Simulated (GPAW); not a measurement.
# Mg3TiO4 (Pm-3m) in GPAW: further runs, part 2 of 2

GPAW 26.7.0. The steps go on from the part before.

### Step 3. Relaxation of cell and atoms, PBEsol, target pressure 2 GPa, at which the enthalpy is minimised

File run.py:

```python
from ase import Atoms
from ase.filters import FrechetCellFilter
from ase.io import write
from ase.optimize import BFGS
from ase.units import GPa
from gpaw import GPAW, PW, setup_paths

setup_paths.insert(0, '.')

atoms = Atoms(['Ti', 'Mg', 'Mg', 'Mg', 'O', 'O', 'O', 'O'],
              cell=[[4.31365886, 0.0, 0.0],
                    [0.0, 4.31365886, 0.0],
                    [0.0, 0.0, 4.31365886]],
              scaled_positions=[[0.0, 0.0, 0.0],
                                [0.5, 0.5, 0.0],
                                [0.5, 0.0, 0.5],
                                [0.0, 0.5, 0.5],
                                [0.0, 0.5, 0.0],
                                [0.0, 0.0, 0.5],
                                [0.5, 0.5, 0.5],
                                [0.5, 0.0, 0.0]],
              pbc=True)

calc = GPAW(mode=PW(800),
            xc='PBEsol',
            kpts={'size': (5, 5, 5), 'gamma': True},
            occupations={'name': 'fermi-dirac', 'width': 0.05},
            nbands=55,
            convergence={'density': 1e-05, 'forces': 0.0001},
            maxiter=150,
            txt='gpaw.txt')
atoms.calc = calc
opt = BFGS(FrechetCellFilter(atoms, scalar_pressure=2 * GPa), trajectory='relax.traj', logfile='-')
done = opt.run(fmax=0.02, steps=60)
calc.write('gs.gpw')
write('result.traj', atoms)
print('Converged:', done)
print('Cell:', atoms.cell.cellpar().round(4))
print('Volume:', round(atoms.get_volume(), 4))
print(atoms.get_scaled_positions().round(5))
```

Potentials or basis: PAW data sets generated in the run's folder for this functional, pw.

Launch:

```bash
> gpaw-setup -f PBEsol Mg O Ti
> OMP_NUM_THREADS=1 python run.py
```

gpaw.txt:

```text
__  _  _
 | _ |_)|_||  |
 |__||  | ||/\| - 26.7.0

Input parameters:
  mode=PW(ecut=800.0),
  convergence={'density': 1e-05, 'forces': 0.0001},
  kpts=MonkhorstPack(size=(5, 5, 5), gamma=True),
  maxiter=150,
  nbands=55,
  occupations=Occupations(name='fermi-dirac', width=0.05),
  xc=XC(name='PBEsol')

Diagonalizing LCAO Hamiltonian
Converting LCAO to pw mode
    .----------.
   /|          |
  / |          |
 *  |          |
 |Mg|   O      |
 |  .----------.
 O /  Mg      /
 |/     Mg   /
 Ti---O-----*

Atoms  # Å, Bohr magnetons
|   | symbol |        x |        y |        z |    initial magnetic moments |
|---|--------|----------|----------|----------|-----------------------------|
| 0 |     Ti | 0.000000 | 0.000000 | 0.000000 | ( 0.0000,  0.0000,  0.0000) |
| 1 |     Mg | 2.156829 | 2.156829 | 0.000000 | ( 0.0000,  0.0000,  0.0000) |
| 2 |     Mg | 2.156829 | 0.000000 | 2.156829 | ( 0.0000,  0.0000,  0.0000) |
| 3 |     Mg | 0.000000 | 2.156829 | 2.156829 | ( 0.0000,  0.0000,  0.0000) |
| 4 |      O | 0.000000 | 2.156829 | 0.000000 | ( 0.0000,  0.0000,  0.0000) |
| 5 |      O | 0.000000 | 0.000000 | 2.156829 | ( 0.0000,  0.0000,  0.0000) |
| 6 |      O | 2.156829 | 2.156829 | 2.156829 | ( 0.0000,  0.0000,  0.0000) |
| 7 |      O | 2.156829 | 0.000000 | 0.000000 | ( 0.0000,  0.0000,  0.0000) |

Unit cell  # Å
| periodic |        x |        y |        z |  lengths |    angles |
|----------|----------|----------|----------|----------|-----------|
|      yes | 4.313659 | 0.000000 | 0.000000 | 4.313659 | 90.000000 |
|      yes | 0.000000 | 4.313659 | 0.000000 | 4.313659 | 90.000000 |
|      yes | 0.000000 | 0.000000 | 4.313659 | 4.313659 | 90.000000 |

Number of symmetries: 48
Symmetry operations  # r_c * U_cc + t_c -> r_c
|    | kind |            matrix            |
|----|------|------------------------------|
|  0 |  E   |  1, 0, 0,  0, 1, 0,  0, 0, 1 |
|  1 |  σ   |  1, 0, 0,  0, 1, 0,  0, 0,-1 |
|  2 |  σ   |  1, 0, 0,  0, 0, 1,  0, 1, 0 |
|  3 |  C4  |  1, 0, 0,  0, 0, 1,  0,-1, 0 |
|  4 |  C4  |  1, 0, 0,  0, 0,-1,  0, 1, 0 |
|  5 |  σ   |  1, 0, 0,  0, 0,-1,  0,-1, 0 |
|  6 |  σ   |  1, 0, 0,  0,-1, 0,  0, 0, 1 |
|  7 |  C2  |  1, 0, 0,  0,-1, 0,  0, 0,-1 |
|  8 |  σ   |  0, 1, 0,  1, 0, 0,  0, 0, 1 |
[... 254 lines left out ...]
No gap
[... 363 lines left out ...]
|  0 |  E   |  1, 0, 0,  0, 1, 0,  0, 0, 1 |
|  1 |  σ   |  1, 0, 0,  0, 1, 0,  0, 0,-1 |
|  2 |  σ   |  1, 0, 0,  0, 0, 1,  0, 1, 0 |
|  3 |  C4  |  1, 0, 0,  0, 0, 1,  0,-1, 0 |
|  4 |  C4  |  1, 0, 0,  0, 0,-1,  0, 1, 0 |
|  5 |  σ   |  1, 0, 0,  0, 0,-1,  0,-1, 0 |
|  6 |  σ   |  1, 0, 0,  0,-1, 0,  0, 0, 1 |
|  7 |  C2  |  1, 0, 0,  0,-1, 0,  0, 0,-1 |
|  8 |  σ   |  0, 1, 0,  1, 0, 0,  0, 0, 1 |
[... 252 lines left out ...]
No gap
No difference between direct/indirect transitions

Stress tensor  # eV/Ang^3
|         x |         y |         z |
|-----------|-----------|-----------|
| -0.022417 | -0.000000 |  0.000000 |
| -0.000000 | -0.022417 |  0.000000 |
|  0.000000 |  0.000000 | -0.022417 |

Forces  # eV/Ang
|        x |        y |       z |
|----------|----------|---------|
|  0.00000 | -0.00000 | 0.00000 |  # Ti   0
|  0.00000 |  0.00000 | 0.00000 |  # Mg   1
|  0.00000 |  0.00000 | 0.00000 |  # Mg   2
|  0.00000 |  0.00000 | 0.00000 |  # Mg   3
|  0.00000 | -0.00000 | 0.00000 |  # O    4
| -0.00000 |  0.00000 | 0.00000 |  # O    5
|  0.00000 |  0.00000 | 0.00000 |  # O    6
|  0.00000 | -0.00000 | 0.00000 |  # O    7
[... 6 lines left out ...]
         O    Mg
       Ti   O

Atoms  # Å, Bohr magnetons
|   | symbol |         x |         y |         z |    initial magnetic moments |
|---|--------|-----------|-----------|-----------|-----------------------------|
| 0 |     Ti |  0.000000 |  0.000000 | -0.000000 | ( 0.0000,  0.0000,  0.0000) |
| 1 |     Mg |  2.112532 |  2.112532 | -0.000000 | ( 0.0000,  0.0000,  0.0000) |
| 2 |     Mg |  2.112532 | -0.000000 |  2.112532 | ( 0.0000,  0.0000,  0.0000) |
| 3 |     Mg | -0.000000 |  2.112532 |  2.112532 | ( 0.0000,  0.0000,  0.0000) |
| 4 |      O | -0.000000 |  2.112532 |  0.000000 | ( 0.0000,  0.0000,  0.0000) |
| 5 |      O |  0.000000 |  0.000000 |  2.112532 | ( 0.0000,  0.0000,  0.0000) |
| 6 |      O |  2.112532 |  2.112532 |  2.112532 | ( 0.0000,  0.0000,  0.0000) |
| 7 |      O |  2.112532 | -0.000000 |  0.000000 | ( 0.0000,  0.0000,  0.0000) |

Unit cell  # Å
| periodic |         x |         y |         z |  lengths |    angles |
|----------|-----------|-----------|-----------|----------|-----------|
|      yes |  4.225064 | -0.000000 | -0.000000 | 4.225064 | 90.000000 |
|      yes | -0.000000 |  4.225064 |  0.000000 | 4.225064 | 90.000000 |
|      yes | -0.000000 |  0.000000 |  4.225064 | 4.225064 | 90.000000 |

Number of symmetries: 48
Symmetry operations  # r_c * U_cc + t_c -> r_c
|    | kind |            matrix            |
|----|------|------------------------------|
|  0 |  E   |  1, 0, 0,  0, 1, 0,  0, 0, 1 |
|  1 |  σ   |  1, 0, 0,  0, 1, 0,  0, 0,-1 |
|  2 |  σ   |  1, 0, 0,  0, 0, 1,  0, 1, 0 |
|  3 |  C4  |  1, 0, 0,  0, 0, 1,  0,-1, 0 |
|  4 |  C4  |  1, 0, 0,  0, 0,-1,  0, 1, 0 |
|  5 |  σ   |  1, 0, 0,  0, 0,-1,  0,-1, 0 |
|  6 |  σ   |  1, 0, 0,  0,-1, 0,  0, 0, 1 |
|  7 |  C2  |  1, 0, 0,  0,-1, 0,  0, 0,-1 |
|  8 |  σ   |  0, 1, 0,  1, 0, 0,  0, 0, 1 |
[... 250 lines left out ...]
No gap
No difference between direct/indirect transitions

Stress tensor  # eV/Ang^3
|         x |         y |         z |
|-----------|-----------|-----------|
| -0.011272 | -0.000000 |  0.000000 |
| -0.000000 | -0.011272 |  0.000000 |
|  0.000000 |  0.000000 | -0.011272 |

Forces  # eV/Ang
|        x |        y |        z |
|----------|----------|----------|
|  0.00000 |  0.00000 |  0.00000 |  # Ti   0
|  0.00000 | -0.00000 |  0.00000 |  # Mg   1
|  0.00000 |  0.00000 |  0.00000 |  # Mg   2
| -0.00000 | -0.00000 |  0.00000 |  # Mg   3
| -0.00000 | -0.00000 | -0.00000 |  # O    4
| -0.00000 |  0.00000 | -0.00000 |  # O    5
| -0.00000 | -0.00000 |  0.00000 |  # O    6
|  0.00000 | -0.00000 | -0.00000 |  # O    7

# Writing to gs.gpw (mode='')
```

stdout:

```text
Step          Energy          fmax
BFGS:    0      -53.538638        0.593351
BFGS:    1      -53.552870        0.567125
BFGS:    2      -53.684915        0.092751
BFGS:    3      -53.689136        0.011418
Converged: True
Cell: [ 4.2251  4.2251  4.2251 90.     90.     90.    ]
Volume: 75.4223
[[0.  0.  0. ]
 [0.5 0.5 0. ]
 [0.5 0.  0.5]
 [0.  0.5 0.5]
 [0.  0.5 0. ]
 [0.  0.  0.5]
 [0.5 0.5 0.5]
 [0.5 0.  0. ]]
```

It took 2.8 min on 1 thread of Arm Neoverse V2, shared host; peak memory 0.3 GiB.

What came out:

- Free energy: -54.6306 eV
- Relaxed volume: 9.43 Å³/atom
- Relaxed cell: a = 4.225 Å, b = 4.225 Å, c = 4.225 Å, α = 90.00°, β = 90.00°, γ = 90.00°
- Space group after relaxing (to 0.05 Å): Pm-3m (No. 221)
- Energy change on relaxing (the enthalpy is what falls): -11.7 meV/atom
- Ionic steps: 4
- Pressure after relaxing: 1.8 GPa
- Band gap on the k mesh: none (metal or under the smearing width)

Step by step:
```csv
step,energy change (eV),largest force (eV/Å),pressure (GPa),volume (Å³)
1,0.0000,0.0000,-7.47,80.27
2,-0.0112,0.0000,-7.08,80.01
3,-0.0803,0.0000,3.59,74.70
4,-0.0935,0.0000,1.81,75.42
```

Final structure:
```
CELL_PARAMETERS angstrom
4.22506 0.00000 0.00000
0.00000 4.22506 0.00000
0.00000 0.00000 4.22506
ATOMIC_POSITIONS crystal
Ti 0.00000 0.00000 0.00000
Mg 0.50000 0.50000 0.00000
Mg 0.50000 0.00000 0.50000
Mg 0.00000 0.50000 0.50000
O 0.00000 0.50000 0.00000
O 0.00000 0.00000 0.50000
O 0.50000 0.50000 0.50000
O 0.50000 0.00000 0.00000
```

Caveat: the real-space grid changes only in steps as the cell moves; semilocal functionals often make such compounds metallic where correlation or magnetic order opens a gap, which also shifts bond lengths.

### Step 4. Relaxation of cell and atoms, PBEsol, target pressure 5 GPa, at which the enthalpy is minimised

run.py: that of step 3 with these lines changed.

```diff
@@ -32,3 +32,3 @@
 atoms.calc = calc
-opt = BFGS(FrechetCellFilter(atoms, scalar_pressure=2 * GPa), trajectory='relax.traj', logfile='-')
+opt = BFGS(FrechetCellFilter(atoms, scalar_pressure=5 * GPa), trajectory='relax.traj', logfile='-')
 done = opt.run(fmax=0.02, steps=60)
```

Launch:

```bash
> gpaw-setup -f PBEsol Mg O Ti
> OMP_NUM_THREADS=1 python run.py
```

Run time: 2.2 min. Hardware: 1 thread of Arm Neoverse V2, shared host; peak memory 0.33 GiB.

Results (log left out):

```yaml
Free_energy: -54.6020 eV
Relaxed_volume: 9.27 Å³/atom
Relaxed_cell: a = 4.201 Å, b = 4.201 Å, c = 4.201 Å, α = 90.00°, β = 90.00°, γ = 90.00°
Space_group_after_relaxing_to_0.05_Å: Pm-3m (No. 221)
Energy_change_on_relaxing_the_enthalpy_is_what_falls: -8.1 meV/atom
Ionic_steps: 3
Pressure_after_relaxing: 5.0 GPa
Band_gap_on_the_k_mesh: none (metal or under the smearing width)
```

The path:
```tsv
step	energy change (eV)	largest force (eV/Å)	pressure (GPa)	volume (Å³)
1	0.0000	0.0000	-7.47	80.27
2	-0.0147	0.0000	-6.96	79.93
3	-0.0650	0.0000	4.98	74.16
```

Final structure:
```cif
data_structure
_symmetry_space_group_name_H-M 'P 1'
_symmetry_Int_Tables_number 1
_cell_length_a 4.2013
_cell_length_b 4.2013
_cell_length_c 4.2013
_cell_angle_alpha 90.000
_cell_angle_beta 90.000
_cell_angle_gamma 90.000
_cell_volume 74.16
loop_
_atom_site_label
_atom_site_type_symbol
_atom_site_fract_x
_atom_site_fract_y
_atom_site_fract_z
_atom_site_occupancy
Ti1 Ti 0.00000 0.00000 0.00000 1
Mg1 Mg 0.50000 0.50000 0.00000 1
Mg2 Mg 0.50000 0.00000 0.50000 1
Mg3 Mg 0.00000 0.50000 0.50000 1
O1 O 0.00000 0.50000 0.00000 1
O2 O 0.00000 0.00000 0.50000 1
O3 O 0.50000 0.50000 0.50000 1
O4 O 0.50000 0.00000 0.00000 1
```

Levels at points of the mesh, in eV from the Fermi level:
```tsv
k point	band 31	band 32	band 33	band 34	band 35	band 36
(0.00, 0.00, 0.00)	-5.48	-5.48	-1.06	-1.06	-1.06	-0.36
```

Caveat: the real-space grid changes only in steps as the cell moves; semilocal functionals often make such compounds metallic where correlation or magnetic order opens a gap, which also shifts bond lengths.

### Step 5. The runs side by side

```tsv
cell	target pressure	gap on the mesh (eV)	pressure (GPa)
relaxed	-	none	-0.1
relaxed to 2 GPa	2 GPa	none	1.8
relaxed to 5 GPa	5 GPa	none	5.0
```

Alike in all rows: task relaxation of cell and atoms; level PBEsol; potentials or basis PAW data sets generated in the run's folder for this functional, pw; no spin polarisation; k mesh 5 × 5 × 5; cutoff (eV) 800; smearing fermi-dirac 0.05 eV.

Caveats: the real-space grid changes only in steps as the cell moves; semilocal functionals often make such compounds metallic where correlation or magnetic order opens a gap, which also shifts bond lengths.

Total energies depend on the potentials used, so only differences within one code and one set of settings carry meaning.
